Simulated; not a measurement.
# Na3ZnO: from a guess to a relaxed structure, part 3 of 3

Aim: relax a trial structure of Na3ZnO and see where it ends.

DFT PBE, scalar-relativistic, plane waves, PAW. The steps go on from the part before.

### Step 6. Final relaxation

The end of the coarse run is made exact in the group found at a tolerance of 0.06 Å and reduced to its primitive cell.

Input file input.yaml:

```yaml
crystal:
  lattice:
    - [4.6767386987, 0.0, 0.0]
    - [0.0, 4.6767386987, 0.0]
    - [0.0, 0.0, 4.6767386987]
  atoms:
    - { symbol: Na, position: [0.5, 0.5, 0.0] }
    - { symbol: Na, position: [0.5, 0.0, 0.5] }
    - { symbol: Na, position: [0.0, 0.5, 0.5] }
    - { symbol: Zn, position: [0.0, 0.0, 0.0] }
    - { symbol: O, position: [0.5, 0.5, 0.5] }
basis:
  ecutwfc: 420
kpoints:
  mp_grid: { grid: [8, 8, 8] }
hamiltonian:
  xc: pbe
scf:
  occupations: { method: gaussian, width: 0.1 }
output:
  forces: true
  stress: true
  eigenvalues: true
relax:
  adjacent_minimum: "off"
  f_tol: 0.01
  max_steps: 80
  cell: { stress_tol: 0.05 }
```

On the command line:

```
$ dft run input.yaml --threads 1 --pin off --max-ram 2048MiB --backend cpu --events-out ev --progress --plain --runs-dir out
```

What it wrote:

```text
Warning: RAYON_NUM_THREADS=1 ignored (pool sized by the plan → 1); use --threads N
Engine: dft, aarch64-unknown-linux-gnu
Pseudopotentials: kind: paw
Pseudopotential: Na, paw, valence charge 9, recommended cutoff 420 eV (normal), Na.paw
Pseudopotential: Zn, paw, valence charge 12, recommended cutoff 420 eV (normal), Zn.paw
Pseudopotential: O, paw, valence charge 6, recommended cutoff 420 eV (normal), O.paw
Functional definition: PBE
  parameter kappa = 0.804
  parameter beta = 0.06672455060314922
  exchange = pbe_x(kappa = kappa, mu = beta*pi^2/3)
  correlation = pbe_c(beta = beta)
Crystal: 5 atoms, lattice volume = 102.289 Å³
Basis set: ecut = 420 eV, 2007 PW (Γ), exchange–correlation on 64×64×64 points (8 copies of the dense FFT grid, shifted against one another)
Bands: 28, of which v1, the nominal top of the filled ones, is band 23 counted from 1 (22 counted from 0)
Symmetry: 48 space group operations
Space group: Pm-3m (ITA 221), of the structure as read, at distance tolerance 4.7e-5 Å
k-points: 35 of 512
Non-local potential: Na, projectors of the file, l = 0: 3, l = 1: 2, l = 2: 1
Non-local potential: Zn, projectors of the file, l = 0: 2, l = 1: 2, l = 2: 3, l = 3: 1
Non-local potential: O, projectors of the file, l = 0: 2, l = 1: 2, l = 2: 1
PAW form: soft (Blöchl's): semilocal exchange-correlation on the pseudo side does not see the compensation charge
PAW one-centre angular grid: Na, 110 points (default); XC on 64 Gauss nodes
PAW one-centre angular grid: Zn, 590 points (default); XC on 64 Gauss nodes
PAW one-centre angular grid: O, 110 points (default); XC on 64 Gauss nodes
Initial density: superposition of atomic densities (neutral atoms: chi_scale 0, normalization atom), corrected by the library's trained network
Initial wavefunctions: pseudopotential atomic-orbital guess
Functional: x = pbe(κ = 0.804, μ = 0.2195149727645171), c = pbe(β = 0.06672455060314922)
SCF iter   1: F=—  HF=-8346.094571 eV  |F-HF|=—  |Δ(HF+E_count)|=         —  Δρ=4.60e-3  dr2=3.90e-2  ethr=1.77e-3  ⟨swp⟩=6.0  Hψ=3954  notcnv=0
preconditioner: auto → Kerker (q_TF=auto, 2.379 Å⁻¹)  [metal: Δε(μ)=0.032 eV  Ē_g=9.557 eV  σ=0.100 eV  W_gap=0.18  n_scr=26 (ndim 8)  ℏωp=16.8 eV  f_vac=0.000  D(μ)=3.07/eV (n_scr^D=26)]
SCF iter   2: F=—  HF=-8346.088926 eV  |F-HF|=—  |Δ(HF+E_count)|=   5.65e-3  Δρ=2.10e-3  dr2=1.12e-2  ethr=8.67e-5  ⟨swp⟩=1.0  Hψ=1260  notcnv=0
SCF iter   3: F=—  HF=-8346.087603 eV  |F-HF|=—  |Δ(HF+E_count)|=   1.32e-3  Δρ=9.70e-4  dr2=1.00e-3  ethr=2.50e-5  ⟨swp⟩=2.0  Hψ=1229  notcnv=0
SCF iter   4: F=—  HF=-8346.087309 eV  |F-HF|=—  |Δ(HF+E_count)|=   2.93e-4  Δρ=4.34e-4  dr2=2.48e-4  ethr=2.23e-6  ⟨swp⟩=2.0  Hψ=1229  notcnv=0
SCF iter   5: F=—  HF=-8346.087239 eV  |F-HF|=—  |Δ(HF+E_count)|=   7.09e-5  Δρ=1.47e-4  dr2=3.39e-5  ethr=5.52e-7  ⟨swp⟩=2.0  Hψ=1229  notcnv=0
SCF iter   6: F=—  HF=-8346.086021 eV  |F-HF|=—  |Δ(HF+E_count)|=   1.22e-3  Δρ=6.22e-5  dr2=5.26e-6  ethr=7.54e-8  ⟨swp⟩=2.4  Hψ=1616  notcnv=0
SCF iter   7: F=—  HF=-8346.086023 eV  |F-HF|=—  |Δ(HF+E_count)|=   1.61e-6  Δρ=2.57e-5  dr2=9.39e-7  ethr=1.17e-8  ⟨swp⟩=2.1  Hψ=1167  notcnv=0
SCF iter   8: F=—  HF=-8346.086023 eV  |F-HF|=—  |Δ(HF+E_count)|=   1.66e-7  Δρ=7.75e-6  dr2=1.03e-7  ethr=2.09e-9  ⟨swp⟩=2.0  Hψ=1329  notcnv=0
SCF iter   9: F=-8346.086023 eV  HF=-8346.086023 eV  |F-HF|=2.02e-9  |Δ(HF+E_count)|=   1.96e-9  Δρ=1.77e-6  dr2=5.05e-9  ethr=2.22e-10  ⟨swp⟩=6.2  Hψ=3144  notcnv=0
SCF 1 converged in 9 iterations: F = -8346.086023 eV  dr2 = 5.05e-9
relax step   1: F+E_penalty+E_count = -8346.08602274 eV  Δ(F+E_penalty+E_count) = +0.000e0 eV  max|allowed force component| = 3.863e-29 eV/Å  Δτ_max = 0.0000 Å  P = +0.304 GPa  Ω = 102.289 Å³  (9 SCF iters, dr2 threshold 1.00e-7 eV, accepted)
Crystal: 5 atoms, lattice volume = 102.886 Å³
Initial density: handed on by an earlier stage of this run
Initial wavefunctions: those handed on with the density
iter 1 solved again at ethr=8.41e-8 eV; its pass at ethr=3.10e-3 eV (dr2=3.78e-5 eV) is discarded
SCF iter   1: F=—  HF=-8346.087599 eV  |F-HF|=—  |Δ(HF+E_count)|=         —  Δρ=1.78e-4  dr2=3.64e-5  ethr=8.41e-8  ⟨swp⟩=2.0  Hψ=4586  notcnv=0
preconditioner: auto → Kerker (q_TF=auto, 2.377 Å⁻¹)  [metal: Δε(μ)=0.016 eV  Ē_g=9.576 eV  σ=0.100 eV  W_gap=0.09  n_scr=26 (ndim 8)  ℏωp=16.8 eV  f_vac=0.000  D(μ)=3.09/eV (n_scr^D=26)]
SCF iter   2: F=—  HF=-8346.086386 eV  |F-HF|=—  |Δ(HF+E_count)|=   1.21e-3  Δρ=8.72e-5  dr2=1.29e-5  ethr=8.09e-8  ⟨swp⟩=2.2  Hψ=1524  notcnv=0
SCF iter   3: F=—  HF=-8346.086383 eV  |F-HF|=—  |Δ(HF+E_count)|=   3.29e-6  Δρ=5.21e-5  dr2=5.86e-6  ethr=2.88e-8  ⟨swp⟩=2.0  Hψ=1248  notcnv=0
SCF iter   4: F=—  HF=-8346.086381 eV  |F-HF|=—  |Δ(HF+E_count)|=   2.11e-6  Δρ=2.22e-5  dr2=9.54e-7  ethr=1.30e-8  ⟨swp⟩=2.0  Hψ=1268  notcnv=0
iter 5 did not close the SCF: its close was put off for the readings that it lacked (scf_convergence_deferred on its scf_iter line)
SCF iter   5: F=-8346.086380 eV  HF=-8346.086380 eV  |F-HF|=5.52e-8  |Δ(HF+E_count)|=   2.88e-7  Δρ=9.62e-6  dr2=1.83e-7  ethr=2.12e-9  ⟨swp⟩=2.0  Hψ=1318  notcnv=0
SCF iter   6: F=-8346.086380 eV  HF=-8346.086380 eV  |F-HF|=3.80e-9  |Δ(HF+E_count)|=   5.38e-9  Δρ=3.26e-6  dr2=1.50e-8  ethr=4.06e-10  ⟨swp⟩=2.3  Hψ=3010  notcnv=0
SCF 2 converged in 6 iterations: F = -8346.086380 eV  dr2 = 1.50e-8
relax step   2: F+E_penalty+E_count = -8346.08638027 eV  Δ(F+E_penalty+E_count) = -3.575e-4 eV  max|allowed force component| = 1.997e-29 eV/Å  Δτ_max = 0.0000 Å  P = +0.142 GPa  Ω = 102.886 Å³  energy of the carried Pulay correction = -4.706e-4 eV  (6 SCF iters, dr2 threshold 2.31e-7 eV, accepted)
Crystal: 5 atoms, lattice volume = 103.413 Å³
iter 1 solved again at ethr=6.31e-8 eV; its pass at ethr=3.10e-3 eV (dr2=2.84e-5 eV) is discarded
SCF iter   1: F=—  HF=-8346.087403 eV  |F-HF|=—  |Δ(HF+E_count)|=         —  Δρ=1.54e-4  dr2=2.75e-5  ethr=6.31e-8  ⟨swp⟩=2.0  Hψ=4616  notcnv=0
preconditioner: auto → Kerker (q_TF=auto, 2.375 Å⁻¹)  [metal: Δε(μ)=0.015 eV  Ē_g=9.557 eV  σ=0.100 eV  W_gap=0.09  n_scr=26 (ndim 8)  ℏωp=16.7 eV  f_vac=0.000  D(μ)=3.10/eV (n_scr^D=26)]
SCF iter   2: F=—  HF=-8346.086207 eV  |F-HF|=—  |Δ(HF+E_count)|=   1.20e-3  Δρ=7.57e-5  dr2=9.97e-6  ethr=6.10e-8  ⟨swp⟩=2.3  Hψ=1747  notcnv=0
SCF iter   3: F=—  HF=-8346.086204 eV  |F-HF|=—  |Δ(HF+E_count)|=   2.55e-6  Δρ=4.54e-5  dr2=4.53e-6  ethr=2.22e-8  ⟨swp⟩=2.0  Hψ=1248  notcnv=0
SCF iter   4: F=—  HF=-8346.086203 eV  |F-HF|=—  |Δ(HF+E_count)|=   1.64e-6  Δρ=2.01e-5  dr2=7.42e-7  ethr=1.01e-8  ⟨swp⟩=2.0  Hψ=1268  notcnv=0
SCF iter   5: F=—  HF=-8346.086203 eV  |F-HF|=—  |Δ(HF+E_count)|=   2.20e-7  Δρ=8.61e-6  dr2=1.48e-7  ethr=1.65e-9  ⟨swp⟩=2.0  Hψ=1318  notcnv=0
SCF iter   6: F=-8346.086203 eV  HF=-8346.086203 eV  |F-HF|=2.09e-9  |Δ(HF+E_count)|=   3.35e-9  Δρ=2.90e-6  dr2=1.21e-8  ethr=1.11e-10  ⟨swp⟩=4.0  Hψ=2869  notcnv=0
SCF 3 converged in 6 iterations: F = -8346.086203 eV  dr2 = 1.21e-8
relax step   3: F+E_penalty+E_count = -8346.08620261 eV  Δ(F+E_penalty+E_count) = +1.777e-4 eV  max|allowed force component| = 7.041e-29 eV/Å  Δτ_max = 0.0000 Å  P = +0.002 GPa  Ω = 103.413 Å³  energy of the carried Pulay correction = -8.839e-4 eV  (6 SCF iters, dr2 threshold 5.02e-8 eV, accepted)
Initial wavefunctions: pseudopotential atomic-orbital guess (no wavefunctions were taken with the density)
iter 1 solved again at ethr=2.31e-7 eV; its pass at ethr=3.10e-3 eV (dr2=1.04e-4 eV) is discarded
SCF iter   1: F=—  HF=-8346.085791 eV  |F-HF|=—  |Δ(HF+E_count)|=         —  Δρ=3.45e-4  dr2=4.36e-6  ethr=2.31e-7  ⟨swp⟩=2.9  Hψ=6087  notcnv=0
preconditioner: auto → Kerker (q_TF=auto, 2.375 Å⁻¹)  [metal: Δε(μ)=0.015 eV  Ē_g=9.555 eV  σ=0.100 eV  W_gap=0.09  n_scr=26 (ndim 8)  ℏωp=16.7 eV  f_vac=0.000  D(μ)=3.10/eV (n_scr^D=26)]
SCF iter   2: F=—  HF=-8346.086506 eV  |F-HF|=—  |Δ(HF+E_count)|=   7.16e-4  Δρ=1.74e-4  dr2=1.04e-6  ethr=9.69e-9  ⟨swp⟩=2.0  Hψ=1788  notcnv=0
SCF iter   3: F=—  HF=-8346.087030 eV  |F-HF|=—  |Δ(HF+E_count)|=   5.23e-4  Δρ=6.47e-5  dr2=1.57e-7  ethr=2.30e-9  ⟨swp⟩=3.0  Hψ=1691  notcnv=0
SCF iter   4: F=—  HF=-8346.087113 eV  |F-HF|=—  |Δ(HF+E_count)|=   8.31e-5  Δρ=6.67e-6  dr2=2.49e-8  ethr=3.49e-10  ⟨swp⟩=2.0  Hψ=1683  notcnv=0
SCF iter   5: F=—  HF=-8346.087113 eV  |F-HF|=—  |Δ(HF+E_count)|=   3.89e-9  Δρ=1.72e-6  dr2=2.60e-9  ethr=5.53e-11  ⟨swp⟩=2.0  Hψ=1190  notcnv=0
SCF iter   6: F=—  HF=-8346.087113 eV  |F-HF|=—  |Δ(HF+E_count)|=   3.80e-9  Δρ=5.46e-7  dr2=5.55e-10  ethr=5.77e-12  ⟨swp⟩=2.0  Hψ=1353  notcnv=0
SCF iter   7: F=—  HF=-8346.087113 eV  |F-HF|=—  |Δ(HF+E_count)|=  1.93e-10  Δρ=3.82e-7  dr2=2.36e-10  ethr=1.23e-12  ⟨swp⟩=2.2  Hψ=1563  notcnv=0
SCF iter   8: F=-8346.087113 eV  HF=-8346.087113 eV  |F-HF|=2.18e-11  |Δ(HF+E_count)|=  7.82e-11  Δρ=1.81e-7  dr2=3.81e-11  ethr=1.00e-12  ⟨swp⟩=3.0  Hψ=3031  notcnv=0
SCF 4 converged in 8 iterations: F = -8346.087113 eV  dr2 = 3.81e-11
relax step   4: F+E_penalty+E_count = -8346.08711268 eV  Δ(F+E_penalty+E_count) = -9.101e-4 eV  max|allowed force component| = 4.105e-29 eV/Å  Δτ_max = 0.0000 Å  P = +0.016 GPa  Ω = 103.413 Å³  stress off target by 1.64e-2 GPa  SCF on the basis re-selected at this cell (its energy is not comparable with the rows above)  (8 SCF iters)
basis re-selected at this cell: Δ(F+E_penalty+E_count) = -9.101e-4 eV, ΔP = +0.014 GPa vs the last step (what re-selecting the basis moved, of the pressure what is left beyond the Pulay correction that the steps carried, after the strain that the cell walked since its last selection, with what the two solves' SCF thresholds leave and, on support functions, any second-order correction that the steps lacked; it is no measure of the basis error at this ecutwfc). This SCF's stress stands 1.64e-2 GPa from its target on what of the cell is left free (relax.cell.stress_tol is 5.00e-2 GPa) and its largest allowed force component is 4.10e-29 eV/Å (relax.f_tol is 1.00e-2 eV/Å): within both
SCF converged after 8 iterations
Free energy (F): -8346.087113 eV
Harris-Foulkes:  -8346.087113 eV  (|F-HF|=2.18e-11)
Internal energy: -8346.071620 eV  (E = F + TS)
E sigma→0 (E₀):  -8346.079366 eV
Entropy (-TS):   -0.015493 eV (-3.099 meV/atom)
Fermi energy:    4.230416 eV
--- Per-component energies (eV) ---
  E_band       = -680.094297
  E_kinetic    = 666.092611
  E_local      = -6168.534978  (includes V_loc(G=0)·N_el)
  E_nonlocal   = 1005.179028
  E_hartree    = 2329.385442
  E_xc         = -327.485866
  E_vxc        = -295.400998  (∫ρ·V_xc dr)
  E_paw        = -2771.685930  (= ΣΔE_a)
  E_vpaw       = -546.202875  (= ΣTr[D̂ρ^β])
  E_aug_tail   = 0.001954  (compensation charges beyond the density's cutoff)
  E_ewald      = -3079.023881
  E_smearing   = -0.015493  (= −TS)
  E_closure    = -0.000000  (closes the sum)
  Σ components = -8346.087113   (vs F -8346.087113, Δ=0.00e0)
--- Forces (eV/Å), atoms counted from 1 ---
  atom   1  Na    -0.00000000    -0.00000000     0.00000000
  atom   2  Na     0.00000000     0.00000000     0.00000000
  atom   3  Na     0.00000000    -0.00000000     0.00000000
  atom   4  Zn    -0.00000000    -0.00000000    -0.00000000
  atom   5  O     -0.00000000     0.00000000     0.00000000
  max |Σ_I F_I| component: 8.93e-29 eV/Å
--- Stress (GPa, compression-positive) ---
        0.016357       0.000000       0.000000
        0.000000       0.016357      -0.000000
        0.000000      -0.000000       0.016357
  P = ⅓ Tr σ = 0.0164 GPa (0.164 kbar)
--- Band table (eV; the first three rows and the last of 35) ---
  k-point 0: bands = ["-47.6639", "-47.6538", "-47.6538", "-19.6641", "-19.6641", "-19.6641", "-19.6409", "-19.6409", "-19.6409", "-19.4583", "-19.4583", "-19.4583", "-12.1180", "-3.3360", "-3.3360", "-3.3119", "-3.3119", "-3.3119", "-0.7967", "2.1251", "2.1251", "2.1251", "6.4951", "6.4951", "6.4951", "7.8743", "7.8743", "8.4659"]
  k-point 1: bands = ["-47.6636", "-47.6541", "-47.6538", "-19.6633", "-19.6629", "-19.6629", "-19.6415", "-19.6415", "-19.6412", "-19.4620", "-19.4589", "-19.4589", "-12.1079", "-3.3355", "-3.3326", "-3.3128", "-3.3128", "-3.3117", "-0.7480", "2.1076", "2.1374", "2.1374", "5.6104", "6.4943", "6.4943", "7.9562", "8.2947", "9.2753"]
  k-point 2: bands = ["-47.6626", "-47.6551", "-47.6538", "-19.6613", "-19.6597", "-19.6597", "-19.6431", "-19.6431", "-19.6417", "-19.4710", "-19.4603", "-19.4603", "-12.0834", "-3.3344", "-3.3246", "-3.3150", "-3.3150", "-3.3114", "-0.6232", "2.1021", "2.1679", "2.1679", "4.4420", "6.4911", "6.4911", "8.1806", "8.7161", "11.0197"]
  k-point 34: bands = ["-47.6571", "-47.6571", "-47.6571", "-19.6846", "-19.6846", "-19.6846", "-19.6146", "-19.6146", "-19.6146", "-19.5970", "-19.4257", "-19.4257", "-11.9167", "-3.3307", "-3.3307", "-3.3307", "-3.2971", "-3.2971", "1.0075", "1.7965", "1.7965", "1.7965", "4.1610", "4.1610", "4.1610", "8.7138", "8.7138", "8.7138"]
--- Relaxed structure (3 steps of the walk, 3 accepted, 1 SCFs on fresh bases) ---
  F+E_penalty+E_count = -8346.08711268 eV   max|allowed force component| = 4.105e-29 eV/Å   (the final SCF, on the basis selected at the relaxed cell)
  cell:  # Å, volume = 103.4128 Å³
    - [4.693801620398059, -1.9459917146412693e-34, 3.209883240645393e-35]
    - [-1.9459917146412693e-34, 4.693801620398059, -1.6049416203226965e-35]
    - [3.209883240645393e-35, -1.6049416203226965e-35, 4.693801620398059]
  atoms:
    - { symbol: Na, position: [0.49999999999999994, 0.49999999999999994, -2.412951952865161e-38] }
    - { symbol: Na, position: [0.49999999999999994, 1.8767404101701805e-38, 0.49999999999999994] }
    - { symbol: Na, position: [1.099233668324444e-37, 0.49999999999999994, 0.49999999999999994] }
    - { symbol: Zn, position: [-7.4801510481335745e-37, 5.3621155031082557e-39, 4.2896923582909497e-38] }
    - { symbol: O, position: [0.49999999999999994, 0.49999999999999994, 0.49999999999999994] }
```

Wall time 22 s (1 thread of Arm Neoverse V1, shared host); peak memory 0.39 GiB.

Step by step:

```csv
step,energy from step 1 (eV/cell),largest force component (eV/Å),pressure (GPa),volume (Å³)
1,0.0000,0.0000,0.30,102.29
2,-0.0004,0.0000,0.14,102.89
3,-0.0002,0.0000,0.00,103.41
4,-0.0011,0.0000,0.02,103.41
```

Step 1 is the start. Step 4 repeats the geometry before it on a plane-wave basis chosen anew for that cell, so its energy need not be comparable with the rows above.

|  | before | after | change |
| --- | --- | --- | --- |
| a (Å) | 4.677 | 4.694 | +0.4 % |
| b (Å) | 4.677 | 4.694 | +0.4 % |
| c (Å) | 4.677 | 4.694 | +0.4 % |
| volume (Å³/atom) | 20.46 | 20.68 | +1.1 % |
| shortest distance (Å) | 2.338 | 2.347 | +0.4 % |
| space group (0.01 Å) | Pm-3m | Pm-3m | same |

The run keeps the 48 symmetry operations of the start, so it could not have lowered the symmetry.

### Step 7. Variant: xc revpbe, dr2_threshold 1.0e-05

Input file input.yaml:

```yaml
crystal:
  lattice:
    - [4.6938016204, 0.0, 0.0]
    - [0.0, 4.6938016204, 0.0]
    - [0.0, 0.0, 4.6938016204]
  atoms:
    - { symbol: Na, position: [0.5, 0.5, 0.0] }
    - { symbol: Na, position: [0.5, 0.0, 0.5] }
    - { symbol: Na, position: [0.0, 0.5, 0.5] }
    - { symbol: Zn, position: [0.0, 0.0, 0.0] }
    - { symbol: O, position: [0.5, 0.5, 0.5] }
basis:
  ecutwfc: 420
kpoints:
  mp_grid: { grid: [8, 8, 8] }
hamiltonian:
  xc: revpbe
scf:
  occupations: { method: gaussian, width: 0.1 }
  convergence: { dr2_threshold: 1.0e-05 }
output:
  forces: true
  eigenvalues: true
  stress: true
```

On the command line:

```
$ dft run input.yaml --threads 1 --pin off --max-ram 2048MiB --backend cpu --events-out ev --progress --plain --runs-dir out
```

What it wrote (excerpt; [...] marks lines left out):

```text
Warning: scf.convergence.dr2_threshold = 1e-5 eV is looser than this run's default, which is 1e-7 eV or tighter. The error in the forces grows as the threshold's square root, so leave the key out unless less accurate forces are enough
Warning: output.stress: scf.convergence.dr2_threshold = 1e-5 eV is looser than the 5e-10 eV advised for a printed stress (1e-10 eV for each atom of the cell: 5). What an SCF threshold leaves in a stress goes as its square root, and in the free energy as the threshold itself, and one [...]
Warning: RAYON_NUM_THREADS=1 ignored (pool sized by the plan → 1); use --threads N
[...]
[... 1 set-up line as earlier in the session ...]
[...]
SCF converged after 6 iterations
Free energy (F): -8357.069829 eV
[...]
E sigma→0 (E₀):  -8357.062082 eV
Entropy (-TS):   -0.015494 eV (-3.099 meV/atom)
Fermi energy:    4.370682 eV
[...]
--- Forces (eV/Å), atoms counted from 1 ---
  atom   1  Na     0.00000000     0.00000000     0.00000000
  atom   2  Na     0.00000000    -0.00000000     0.00000000
  atom   3  Na     0.00000000    -0.00000000    -0.00000000
  atom   4  Zn    -0.00000000     0.00000000     0.00000000
  atom   5  O      0.00000000     0.00000000     0.00000000
[...]
--- Stress (GPa, compression-positive) ---
        1.313144       0.000000       0.000000
       -0.000000       1.313144       0.000000
        0.000000       0.000000       1.313144
  P = ⅓ Tr σ = 1.3131 GPa (13.131 kbar)
--- Band table (eV; the first three rows and the last of 35) ---
[...]
```

Wall time 5.1 s (1 thread of Arm Neoverse V1, shared host); peak memory 0.37 GiB.

| run | ending | energy change | pressure (GPa) | gap (eV) | force (eV/Å) | cycles | time |
| --- | --- | --- | --- | --- | --- | --- | --- |
| step 6 | converged | - | 0.0 | 0.00 | 0.00 | - | 22 s |
| variant | converged | not comparable | 1.3 | 0.00 | 0.00 | 6 | 5.1 s |

After a change of functional the difference of the totals has no physical meaning; the pressure goes from 0.0 to 1.3 GPa. At this fixed cell a higher pressure means that this functional prefers a larger volume than the reference.

### Step 8. What came out

The summary covers parts 1 to 3. Changes of volume or cell count from the first structure of part 1.

| quantity | value |
| --- | --- |
| symmetry at the end (tolerance 0.05 Å) | space group Pm-3m (No. 221) |
| conventional cell | a = 4.694 Å, b = 4.694 Å, c = 4.694 Å, α = 90.00°, β = 90.00°, γ = 90.00° |
| volume | 20.68 Å³/atom |
| energy over the elements (uncorrected; H, N, O, F and Cl as molecules) | -0.57 eV/atom |
| gap on the mesh | none (metal) |

The space group Pm-3m (No. 221) is kept, and the volume per atom grows by 16.9 % from the first guess. A negative formation energy is needed for stability but isn't enough; other structures and compounds were not set against it here. No finished test with a distortion of lower symmetry is shown, so the end may be a saddle point. A spin-polarised run here lost its starting moments, which speaks against magnetism, though one start doesn't rule it out. Other magnetic orders were not searched.
